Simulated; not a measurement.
# HfO2: a test of stability by relaxation and further scans

The task, for HfO2: break the symmetry and see whether a relaxation comes back and disturb the structure and relax it again.

Program: an electronic-structure code. Level of theory: DFT PBE, scalar-relativistic, plane waves, PAW. These are calculated values, not measurements.

2 further runs of the same task are left out: 2 set aside as unsound or not needed.

**1. The system as given**

Symmetry: P4_2/nmc, No. 137, tetragonal system. Conventional cell: a = 3.604 Å, b = 3.604 Å, c = 5.264 Å, α = 90.00°, β = 90.00°, γ = 90.00°. Around Hf (site symmetry -4m2) lie 4 O at 2.07 Å. O (site symmetry 2mm) has 2 Hf at 2.07 Å in its first shell of neighbours.

Structure file:

```xyz
6
Lattice="3.6043 0.0000 0.0000 0.0000 3.6043 0.0000 0.0000 0.0000 5.2640" Properties=species:S:1:pos:R:3 pbc="T T T"
Hf    1.8022    1.8022    2.6320
Hf    0.0000    0.0000    0.0000
O     0.0000    1.8022    3.6493
O     1.8022    0.0000    4.2467
O     1.8022    0.0000    1.6147
O     0.0000    1.8022    1.0173
```

It goes back to an entry of the Materials Project, which need not be the stable form.

It is the result of an earlier relaxation at this level (volume 11.40 Å³/atom; gap on the mesh: 4.67 eV).

**2. The reference cell**

Reference values: F = -33723.0398 eV; pressure 0.02 GPa; largest force 0.000 eV/Å; gap on the mesh 4.67 eV. It was computed beforehand with the settings of the runs below.

**3. Breaking the symmetry**

All atoms moved at random, sigma 0.4 Å a component, cell strained at random, sigma 0.1. Displacements in the unstrained cell, with the mean shift removed:

```
atom  ux (Å)  uy (Å)  uz (Å)
 Hf1   0.700   1.066   0.029
 Hf2  -0.366   0.073  -0.216
  O3  -0.624  -0.886  -0.170
  O4   0.068  -0.124   0.136
  O5   0.017   0.022  -0.025
  O6   0.205  -0.150   0.246
```

Strain (xx, yy, zz, yz, xz, xy; engineering shear): (-0.0340, -0.0183, -0.0451, -0.0733, -0.2196, 0.0741).

**4. The disturbed cell, one point**

input.yaml

```yaml
crystal:
  lattice:
    - [3.4817850971, 0.133518155, -0.3957433339]
    - [0.133518155, 3.5383237629, -0.1321658407]
    - [-0.5779699794, -0.1930238154, 5.0265843557]
  atoms:
    - { symbol: Hf, position: [0.6943378746, 0.7957205107, 0.5055378789] }
    - { symbol: Hf, position: [-0.1016054972, 0.0202335815, -0.0410872513] }
    - { symbol: O, position: [-0.1731374338, 0.2540714382, 0.6608667763] }
    - { symbol: O, position: [0.5188288624, -0.0344533193, 0.8325639625] }
    - { symbol: O, position: [0.5047040949, 0.0061155554, 0.3020415533] }
    - { symbol: O, position: [0.0568720991, 0.4583122335, 0.2400770803] }
basis:
  ecutwfc: 420
kpoints:
  mp_grid: { grid: [6, 6, 4] }
hamiltonian:
  xc: pbe
scf:
  occupations: { method: gaussian, width: 0.05 }
output:
  forces: true
  stress: true
  eigenvalues: true
```

Launch:

```sh
$ dft run input.yaml --threads 2 --pin off --max-ram 5120MiB --backend cpu --events-out ev --progress --plain --runs-dir out
```

Log (excerpt; [...] marks lines left out):

```text
Warning: RAYON_NUM_THREADS=2 ignored (pool sized by the plan → 2); use --threads N
[...]
Pseudopotentials: kind: paw
Pseudopotential: Hf, paw, valence charge 26, recommended cutoff 420 eV (normal), Hf.paw
Pseudopotential: O, paw, valence charge 6, recommended cutoff 420 eV (normal), O.paw
Functional definition: PBE
[...]
Crystal: 6 atoms, lattice volume = 60.959 Å³
Basis set: ecut = 420 eV, 1181 PW (Γ), exchange–correlation on 48×48×72 points (8 copies of the dense FFT grid, shifted against one another)
Bands: 46, of which v1, the nominal top of the filled ones, is band 38 counted from 1 (37 counted from 0)
Symmetry: 1 space group operations
Space group: P1 (ITA 1), of the structure as read, at distance tolerance 3.9e-5 Å
k-points: 76 of 144 (time reversal used)
[...]
SCF iter   1: F=—  HF=-33691.053149 eV  |F-HF|=—  |Δ(HF+E_count)|=         —  Δρ=4.51e-2  dr2=1.37e0  ethr=1.77e-3  ⟨swp⟩=5.0  Hψ=14566  notcnv=0  defer=34
[...]
SCF iter  12: F=-33690.698657 eV  HF=-33690.698657 eV  |F-HF|=2.06e-9  |Δ(HF+E_count)|=   7.30e-8  Δρ=5.57e-6  dr2=2.20e-8  ethr=1.32e-10  ⟨swp⟩=10.0  Hψ=16971  notcnv=0
[...]
SCF converged after 12 iterations
Free energy (F): -33690.698657 eV
[...]
E sigma→0 (E₀):  -33690.698657 eV
Fermi energy:    18.776083 eV
[...]
--- Forces (eV/Å), atoms counted from 1 ---
  atom   1  Hf    22.21632701   -38.81347937    30.02118136
  atom   2  Hf    55.05194063     6.53888895    34.06602016
  atom   3  O      5.92163530    10.79845547    -4.29886183
  atom   4  O    -58.37435988   -12.15033055   -14.16665360
  atom   5  O    -22.99655827    29.71107315   -45.32227330
  atom   6  O     -1.81912511     3.91542260    -0.29939115
[...]
--- Stress (GPa, compression-positive) ---
      254.332324      -3.129520     125.881847
       -3.129520     145.971300     -77.045490
      125.881848     -77.045491     266.607126
  P = ⅓ Tr σ = 222.3036 GPa (2223.036 kbar)
--- Band table (eV; the first three rows and the last of 76) ---
[...]
```

Wall time 14 s (2 threads of Arm Neoverse V2, shared host); peak memory 0.41 GiB.

**5. Relaxing from there**

input.yaml: that of step 4 with these lines changed.

```diff
@@ -24 +24,6 @@
   eigenvalues: true
+relax:
+  adjacent_minimum: "off"
+  f_tol: 0.01
+  max_steps: 80
+  cell: { stress_tol: 0.1 }
```

Launch:

```sh
$ dft run input.yaml --threads 2 --pin off --max-ram 5120MiB --backend cpu --events-out ev --progress --plain --runs-dir out
```

Log:

```text
Warning: RAYON_NUM_THREADS=2 ignored (pool sized by the plan → 2); use --threads N
Engine: dft, aarch64-unknown-linux-gnu
[... 4 set-up lines as earlier in the session ...]
  parameter kappa = 0.804
  parameter beta = 0.06672455060314922
  exchange = pbe_x(kappa = kappa, mu = beta*pi^2/3)
  correlation = pbe_c(beta = beta)
Crystal: 6 atoms, lattice volume = 60.959 Å³
Basis set: ecut = 420 eV, 1181 PW (Γ), exchange–correlation on 48×48×72 points (8 copies of the dense FFT grid, shifted against one another)
Bands: 46, of which v1, the nominal top of the filled ones, is band 38 counted from 1 (37 counted from 0)
[... 2 set-up lines as earlier in the session ...]
k-points: 76 of 144 (time reversal used)
Non-local potential: Hf, projectors of the file, l = 0: 3, l = 1: 2, l = 2: 2, l = 3: 3
Non-local potential: O, projectors of the file, l = 0: 2, l = 1: 2, l = 2: 1
PAW form: soft (Blöchl's): semilocal exchange-correlation on the pseudo side does not see the compensation charge
PAW one-centre angular grid: Hf, 590 points (default); XC on 64 Gauss nodes
PAW one-centre angular grid: O, 110 points (default); XC on 64 Gauss nodes
Initial density: superposition of atomic densities (neutral atoms: chi_scale 0, normalization atom), corrected by the library's trained network
Initial wavefunctions: pseudopotential atomic-orbital guess
Functional: x = pbe(κ = 0.804, μ = 0.2195149727645171), c = pbe(β = 0.06672455060314922)
SCF iter   1: F=—  HF=-33691.053149 eV  |F-HF|=—  |Δ(HF+E_count)|=         —  Δρ=4.51e-2  dr2=1.37e0  ethr=1.77e-3  ⟨swp⟩=5.0  Hψ=14566  notcnv=0  defer=34
preconditioner: auto → Resta (q_TF=auto, 2.830 Å⁻¹)  ε∞=5.4  [insulator: Δε(μ)=2.632 eV  Ē_g=19.248 eV  σ=0.050 eV  W_gap=1.00  n_scr=26 (ndim 8)  ℏωp=40.4 eV  f_vac=0.085  D(μ)=0.00/eV (n_scr^D=0)  ε∞_Penn≈5.4]
SCF iter   2: F=—  HF=-33690.749293 eV  |F-HF|=—  |Δ(HF+E_count)|=   3.04e-1  Δρ=2.32e-2  dr2=2.42e-1  ethr=1.77e-3  ⟨swp⟩=2.9  Hψ=6707  notcnv=0  defer=198
SCF iter   3: F=—  HF=-33690.706785 eV  |F-HF|=—  |Δ(HF+E_count)|=   4.25e-2  Δρ=1.05e-2  dr2=7.67e-2  ethr=3.18e-4  ⟨swp⟩=2.6  Hψ=5939  notcnv=0  defer=198
SCF iter   4: F=—  HF=-33690.696828 eV  |F-HF|=—  |Δ(HF+E_count)|=   9.96e-3  Δρ=3.67e-3  dr2=7.30e-3  ethr=1.01e-4  ⟨swp⟩=2.1  Hψ=6590  notcnv=0  defer=198
SCF iter   5: F=—  HF=-33690.698571 eV  |F-HF|=—  |Δ(HF+E_count)|=   1.74e-3  Δρ=1.50e-3  dr2=1.44e-3  ethr=9.61e-6  ⟨swp⟩=2.3  Hψ=6546  notcnv=0  defer=194
SCF iter   6: F=—  HF=-33690.698698 eV  |F-HF|=—  |Δ(HF+E_count)|=   1.28e-4  Δρ=7.64e-4  dr2=3.41e-4  ethr=1.89e-6  ⟨swp⟩=2.1  Hψ=6198  notcnv=0  defer=194
SCF iter   7: F=—  HF=-33690.698756 eV  |F-HF|=—  |Δ(HF+E_count)|=   5.77e-5  Δρ=4.36e-4  dr2=9.82e-5  ethr=4.49e-7  ⟨swp⟩=2.0  Hψ=6182  notcnv=0  defer=194
SCF iter   8: F=—  HF=-33690.698648 eV  |F-HF|=—  |Δ(HF+E_count)|=   1.08e-4  Δρ=1.23e-4  dr2=9.30e-6  ethr=1.29e-7  ⟨swp⟩=2.0  Hψ=5485  notcnv=0  defer=194
SCF iter   9: F=—  HF=-33690.698658 eV  |F-HF|=—  |Δ(HF+E_count)|=   1.04e-5  Δρ=7.77e-5  dr2=2.96e-6  ethr=1.22e-8  ⟨swp⟩=2.2  Hψ=6205  notcnv=0  defer=194
SCF iter  10: F=—  HF=-33690.698657 eV  |F-HF|=—  |Δ(HF+E_count)|=   6.77e-7  Δρ=3.15e-5  dr2=5.74e-7  ethr=3.90e-9  ⟨swp⟩=2.0  Hψ=6187  notcnv=0  defer=194
SCF iter  11: F=—  HF=-33690.698657 eV  |F-HF|=—  |Δ(HF+E_count)|=   1.32e-7  Δρ=1.34e-5  dr2=1.21e-7  ethr=7.55e-10  ⟨swp⟩=2.0  Hψ=6183  notcnv=0  defer=194
SCF iter  12: F=-33690.698657 eV  HF=-33690.698657 eV  |F-HF|=2.15e-9  |Δ(HF+E_count)|=   7.28e-8  Δρ=5.56e-6  dr2=2.20e-8  ethr=1.32e-10  ⟨swp⟩=11.6  Hψ=18551  notcnv=0
SCF 1 converged in 12 iterations: F = -33690.698657 eV  dr2 = 2.20e-8
relax step   1: F+E_penalty+E_count = -33690.69865716 eV  Δ(F+E_penalty+E_count) = +0.000e0 eV  max|allowed force component| = 5.837e1 eV/Å  Δτ_max = 0.0000 Å  P = +222.304 GPa  Ω = 60.959 Å³  (12 SCF iters, dr2 threshold 1.00e-7 eV, accepted)
[... from here on, the SCF cycles and remarks between the steps are left out ...]
relax step   2: F+E_penalty+E_count = -33713.43739640 eV  Δ(F+E_penalty+E_count) = -2.274e1 eV  max|allowed force component| = 1.342e1 eV/Å  Δτ_max = 0.1535 Å  P = +65.532 GPa  Ω = 67.192 Å³  energy of the carried Pulay correction = -6.935e-2 eV  (11 SCF iters, dr2 threshold 6.00e-7 eV, accepted)
relax step   3: F+E_penalty+E_count = -33717.83349491 eV  Δ(F+E_penalty+E_count) = -4.396e0 eV  max|allowed force component| = 5.984e0 eV/Å  Δτ_max = 0.1730 Å  P = +28.183 GPa  Ω = 71.446 Å³  energy of the carried Pulay correction = -1.129e-1 eV  (10 SCF iters, dr2 threshold 6.00e-7 eV, accepted)
relax step   4: F+E_penalty+E_count = -33719.57965435 eV  Δ(F+E_penalty+E_count) = -1.746e0 eV  max|allowed force component| = 3.292e0 eV/Å  Δτ_max = 0.1983 Å  P = +6.160 GPa  Ω = 73.827 Å³  energy of the carried Pulay correction = -1.361e-1 eV  (9 SCF iters, dr2 threshold 6.00e-7 eV, accepted)
relax step   5: F+E_penalty+E_count = -33720.52299077 eV  Δ(F+E_penalty+E_count) = -9.433e-1 eV  max|allowed force component| = 2.167e0 eV/Å  Δτ_max = 0.2000 Å  P = -1.554 GPa  Ω = 72.249 Å³  energy of the carried Pulay correction = -1.209e-1 eV  (8 SCF iters, dr2 threshold 6.00e-7 eV, accepted)
relax step   6: F+E_penalty+E_count = -33721.27226096 eV  Δ(F+E_penalty+E_count) = -7.493e-1 eV  max|allowed force component| = 1.636e0 eV/Å  Δτ_max = 0.2000 Å  P = -5.097 GPa  Ω = 70.514 Å³  energy of the carried Pulay correction = -1.036e-1 eV  (9 SCF iters, dr2 threshold 6.00e-7 eV, accepted)
relax step   7: F+E_penalty+E_count = -33721.93356178 eV  Δ(F+E_penalty+E_count) = -6.613e-1 eV  max|allowed force component| = 5.449e-1 eV/Å  Δτ_max = 0.1845 Å  P = +0.658 GPa  Ω = 66.847 Å³  energy of the carried Pulay correction = -6.568e-2 eV  (9 SCF iters, dr2 threshold 6.00e-7 eV, accepted)
relax step   8: F+E_penalty+E_count = -33722.27129297 eV  Δ(F+E_penalty+E_count) = -3.377e-1 eV  max|allowed force component| = 4.535e-1 eV/Å  Δτ_max = 0.2000 Å  P = +3.483 GPa  Ω = 66.888 Å³  energy of the carried Pulay correction = -6.611e-2 eV  (9 SCF iters, dr2 threshold 6.00e-7 eV, accepted)
relax step   9: F+E_penalty+E_count = -33722.54455842 eV  Δ(F+E_penalty+E_count) = -2.733e-1 eV  max|allowed force component| = 5.398e-1 eV/Å  Δτ_max = 0.0888 Å  P = +2.444 GPa  Ω = 68.597 Å³  energy of the carried Pulay correction = -8.406e-2 eV  (7 SCF iters, dr2 threshold 6.00e-7 eV, accepted)
relax step  10: F+E_penalty+E_count = -33722.77337785 eV  Δ(F+E_penalty+E_count) = -2.288e-1 eV  max|allowed force component| = 3.341e-1 eV/Å  Δτ_max = 0.0677 Å  P = +0.784 GPa  Ω = 69.547 Å³  energy of the carried Pulay correction = -9.382e-2 eV  (8 SCF iters, dr2 threshold 6.00e-7 eV, accepted)
relax step  11: F+E_penalty+E_count = -33722.85971241 eV  Δ(F+E_penalty+E_count) = -8.633e-2 eV  max|allowed force component| = 7.640e-2 eV/Å  Δτ_max = 0.0733 Å  P = +0.433 GPa  Ω = 69.999 Å³  energy of the carried Pulay correction = -9.842e-2 eV  (8 SCF iters, dr2 threshold 6.00e-7 eV, accepted)
relax step  12: F+E_penalty+E_count = -33722.85988689 eV  Δ(F+E_penalty+E_count) = -1.745e-4 eV  max|allowed force component| = 4.336e-2 eV/Å  Δτ_max = 0.0097 Å  P = +0.235 GPa  Ω = 70.181 Å³  energy of the carried Pulay correction = -1.003e-1 eV  (5 SCF iters, dr2 threshold 6.00e-7 eV, accepted)
relax step  13: F+E_penalty+E_count = -33722.85770100 eV  Δ(F+E_penalty+E_count) = +2.186e-3 eV  max|allowed force component| = 7.505e-2 eV/Å  Δτ_max = 0.0062 Å  P = -0.339 GPa  Ω = 70.385 Å³  energy of the carried Pulay correction = -1.023e-1 eV  (5 SCF iters, dr2 threshold 5.10e-7 eV, rejected (line search))
relax step  14: F+E_penalty+E_count = -33722.85936929 eV  Δ(F+E_penalty+E_count) = +5.176e-4 eV  max|allowed force component| = 1.006e-2 eV/Å  Δτ_max = 0.0026 Å  P = +0.048 GPa  Ω = 70.254 Å³  energy of the carried Pulay correction = -1.010e-1 eV  (9 SCF iters, accepted)
relax step  15: F+E_penalty+E_count = -33722.85918195 eV  Δ(F+E_penalty+E_count) = +1.873e-4 eV  max|allowed force component| = 3.973e-4 eV/Å  Δτ_max = 0.0009 Å  P = +0.002 GPa  Ω = 70.274 Å³  energy of the carried Pulay correction = -1.012e-1 eV  (5 SCF iters, dr2 threshold 6.32e-9 eV, accepted)
relax step  16: F+E_penalty+E_count = -33723.12302614 eV  Δ(F+E_penalty+E_count) = -2.638e-1 eV  max|allowed force component| = 2.118e-2 eV/Å  Δτ_max = 0.0000 Å  P = +3.428 GPa  Ω = 70.274 Å³  stress off target by 8.79e0 GPa  SCF on the basis re-selected at this cell (its energy is not comparable with the rows above)  (9 SCF iters)
relax step  17: F+E_penalty+E_count = -33723.19019748 eV  Δ(F+E_penalty+E_count) = -6.717e-2 eV  max|allowed force component| = 3.966e-2 eV/Å  Δτ_max = 0.0255 Å  P = +0.704 GPa  Ω = 71.104 Å³  energy of the carried Pulay correction = -4.243e-3 eV  (7 SCF iters, dr2 threshold 6.00e-7 eV, accepted)
relax step  18: F+E_penalty+E_count = -33723.19888748 eV  Δ(F+E_penalty+E_count) = -8.690e-3 eV  max|allowed force component| = 5.474e-2 eV/Å  Δτ_max = 0.0171 Å  P = +0.118 GPa  Ω = 71.413 Å³  energy of the carried Pulay correction = -5.937e-3 eV  (7 SCF iters, dr2 threshold 6.00e-7 eV, accepted)
relax step  19: F+E_penalty+E_count = -33723.19932032 eV  Δ(F+E_penalty+E_count) = -4.328e-4 eV  max|allowed force component| = 6.882e-3 eV/Å  Δτ_max = 0.0044 Å  P = -0.063 GPa  Ω = 71.409 Å³  energy of the carried Pulay correction = -5.904e-3 eV  (6 SCF iters, dr2 threshold 2.19e-7 eV, accepted)
relax step  20: F+E_penalty+E_count = -33723.21270481 eV  Δ(F+E_penalty+E_count) = -1.338e-2 eV  max|allowed force component| = 6.312e-3 eV/Å  Δτ_max = 0.0000 Å  P = +0.128 GPa  Ω = 71.409 Å³  stress off target by 7.02e-1 GPa  SCF on the basis re-selected at this cell (its energy is not comparable with the rows above)  (7 SCF iters)
relax step  21: F+E_penalty+E_count = -33723.21346496 eV  Δ(F+E_penalty+E_count) = -7.602e-4 eV  max|allowed force component| = 3.670e-3 eV/Å  Δτ_max = 0.0055 Å  P = -0.034 GPa  Ω = 71.438 Å³  energy of the carried Pulay correction = -1.737e-4 eV  (5 SCF iters, dr2 threshold 6.00e-7 eV, accepted)
relax step  22: F+E_penalty+E_count = -33723.21368603 eV  Δ(F+E_penalty+E_count) = -2.211e-4 eV  max|allowed force component| = 3.093e-3 eV/Å  Δτ_max = 0.0000 Å  P = -0.031 GPa  Ω = 71.438 Å³  stress off target by 1.02e-1 GPa  SCF on the basis re-selected at this cell (its energy is not comparable with the rows above)  (6 SCF iters)
relax step  23: F+E_penalty+E_count = -33723.21379411 eV  Δ(F+E_penalty+E_count) = -1.081e-4 eV  max|allowed force component| = 4.552e-4 eV/Å  Δτ_max = 0.0009 Å  P = +0.001 GPa  Ω = 71.420 Å³  energy of the carried Pulay correction = +7.823e-5 eV  (5 SCF iters, dr2 threshold 2.58e-8 eV, accepted)
relax step  24: F+E_penalty+E_count = -33723.21376633 eV  Δ(F+E_penalty+E_count) = +2.778e-5 eV  max|allowed force component| = 4.434e-4 eV/Å  Δτ_max = 0.0000 Å  P = +0.001 GPa  Ω = 71.420 Å³  stress off target by 1.28e-2 GPa  SCF on the basis re-selected at this cell (its energy is not comparable with the rows above)  (5 SCF iters)
basis re-selected at this cell: Δ(F+E_penalty+E_count) = +2.778e-5 eV, ΔP = +0.000 GPa vs the last step (what re-selecting the basis moved, of the pressure what is left beyond the Pulay correction that the steps carried, after the strain that the cell walked since its last selection, with what the two solves' SCF thresholds leave and, on support functions, any second-order correction that the steps lacked; it is no measure of the basis error at this ecutwfc). This SCF's stress stands 1.28e-2 GPa from its target on what of the cell is left free (relax.cell.stress_tol is 1.00e-1 GPa) and its largest allowed force component is 4.43e-4 eV/Å (relax.f_tol is 1.00e-2 eV/Å): within both
SCF converged after 5 iterations
Free energy (F): -33723.213766 eV
Harris-Foulkes:  -33723.213766 eV  (|F-HF|=2.18e-11)
Internal energy: -33723.213766 eV  (E = F + TS)
E sigma→0 (E₀):  -33723.213766 eV
Fermi energy:    15.702566 eV
--- Per-component energies (eV) ---
  E_band       = -40.081281
  E_kinetic    = 1542.271001
  E_local      = -12511.611775  (includes V_loc(G=0)·N_el)
  E_nonlocal   = -2294.214872
  E_hartree    = 5712.316363
  E_xc         = -895.065324
  E_vxc        = -908.881164  (∫ρ·V_xc dr)
  E_paw        = -14486.400963  (= ΣΔE_a)
  E_vpaw       = 2707.713075  (= ΣTr[D̂ρ^β])
  E_aug_tail   = 0.009909  (compensation charges beyond the density's cutoff)
  E_ewald      = -10790.518104
  E_smearing   = -0.000000  (= −TS)
  E_closure    = 0.000000  (closes the sum)
  Σ components = -33723.213766   (vs F -33723.213766, Δ=0.00e0)
--- Forces (eV/Å), atoms counted from 1 ---
  atom   1  Hf     0.00017191     0.00002936     0.00014339
  atom   2  Hf    -0.00018277    -0.00017765    -0.00013954
  atom   3  O      0.00044284     0.00006464     0.00027684
  atom   4  O     -0.00043537     0.00008623    -0.00026947
  atom   5  O     -0.00041713    -0.00015129    -0.00004993
  atom   6  O      0.00041727     0.00014909     0.00003852
  max |Σ_I F_I| component: 3.25e-6 eV/Å
--- Stress (GPa, compression-positive) ---
        0.000024      -0.000116      -0.010061
       -0.000116      -0.001744       0.001034
       -0.010061       0.001034       0.004741
  P = ⅓ Tr σ = 0.0010 GPa (0.010 kbar)
--- Band table (eV; the first three rows and the last of 76) ---
  k-point 0: bands = ["-46.8598", "-46.8395", "-15.9285", "-15.5633", "-15.5397", "-15.5332", "-15.4161", "-15.4158", "-4.3715", "-2.9477", "-2.5959", "-2.5157", "3.2552", "3.2676", "3.2679", "3.2693", "3.2838", "3.2889", "3.2892", "3.2933", "3.2943", "3.3003", "3.3127", "3.3184", "3.3277", "3.4103", "8.8909", "9.1220", "9.2623", "9.4141", "10.4864", "11.1321", "11.6673", "12.0886", "12.6676", "12.7825", "12.9366", "13.2696", "18.1356", "18.5854", "19.2137", "19.8113", "19.8117", "20.7549", "21.4234", "22.3612"]
[... 3 lines left out ...]
--- Relaxed structure (20 steps of the walk, 19 accepted, 4 SCFs on fresh bases) ---
  F+E_penalty+E_count = -33723.21376633 eV   max|allowed force component| = 4.434e-4 eV/Å   (the final SCF, on the basis selected at the relaxed cell)
  cell:  # Å, volume = 71.4197 Å³
    - [3.762253437414943, -0.02367576419500919, -0.8751531359426177]
    - [0.01730760066129027, 3.4904271876548036, -0.020026172313458213]
    - [-1.2373063555673118, 0.03888933090648852, 5.726156388718534]
  atoms:
    - { symbol: Hf, position: [0.6468111348221474, 0.6666584710796409, 0.4805932559804093] }
    - { symbol: Hf, position: [-0.1468110571708759, 0.16667704650747955, 0.019406698193667596] }
    - { symbol: O, position: [-0.10285450827806669, 0.16666410159909664, 0.6668282241792983] }
    - { symbol: O, position: [0.602854341073426, -0.3333326489596425, 0.8331717062453747] }
    - { symbol: O, position: [0.4493179198909121, 0.1666727183774042, 0.18279775168749274] }
    - { symbol: O, position: [0.050682169662457074, 0.666660311396021, 0.3172023637137567] }
```

It took 5.8 min on 2 threads of Arm Neoverse V2, shared host; peak memory 0.46 GiB.

The steps of the relaxation:

```
step  E - E(step 1) (eV/cell)  largest force component (eV/Å)  pressure (GPa)  volume (Å³)
   1                   0.0000                         58.3743          222.30        60.96
   2                 -22.7387                         13.4212           65.53        67.19
   3                 -27.1348                          5.9843           28.18        71.45
   4                 -28.8810                          3.2919            6.16        73.83
   5                 -29.8243                          2.1674           -1.55        72.25
   6                 -30.5736                          1.6357           -5.10        70.51
   7                 -31.2349                          0.5449            0.66        66.85
   8                 -31.5726                          0.4535            3.48        66.89
   9                 -31.8459                          0.5398            2.44        68.60
  10                 -32.0747                          0.3341            0.78        69.55
  11                 -32.1611                          0.0764            0.43        70.00
  12                 -32.1612                          0.0434            0.23        70.18
  13                 -32.1590                          0.0751           -0.34        70.39
  14                 -32.1607                          0.0101            0.05        70.25
  15                 -32.1605                          0.0004            0.00        70.27
  16                 -32.4244                          0.0212            3.43        70.27
  17                 -32.4915                          0.0397            0.70        71.10
  18                 -32.5002                          0.0547            0.12        71.41
  19                 -32.5007                          0.0069           -0.06        71.41
  20                 -32.5140                          0.0063            0.13        71.41
  21                 -32.5148                          0.0037           -0.03        71.44
  22                 -32.5150                          0.0031           -0.03        71.44
  23                 -32.5151                          0.0005            0.00        71.42
  24                 -32.5151                          0.0004            0.00        71.42
```

Step 1 is the start. Steps 16, 20, 22, 24 each repeat the geometry before them on a plane-wave basis chosen anew, so the energy can jump there without any move. Step 13 was tried and not accepted.

|  | before | after | change |
| --- | --- | --- | --- |
| a (Å) | 3.507 | 3.863 | +10.2 % |
| b (Å) | 3.543 | 3.491 | -1.5 % |
| c (Å) | 5.063 | 5.858 | +15.7 % |
| α (°) | 94.55 | 90.00 | -4.8 % |
| β (°) | 103.11 | 115.29 | +11.8 % |
| γ (°) | 85.43 | 90.00 | +5.3 % |
| volume (Å³/atom) | 10.16 | 11.90 | +17.2 % |
| shortest distance (Å) | 1.339 | 2.066 | +54.4 % |
| space group (0.01 Å) | P1 | P2_1/m | changed |

[end of part 1 of 2]
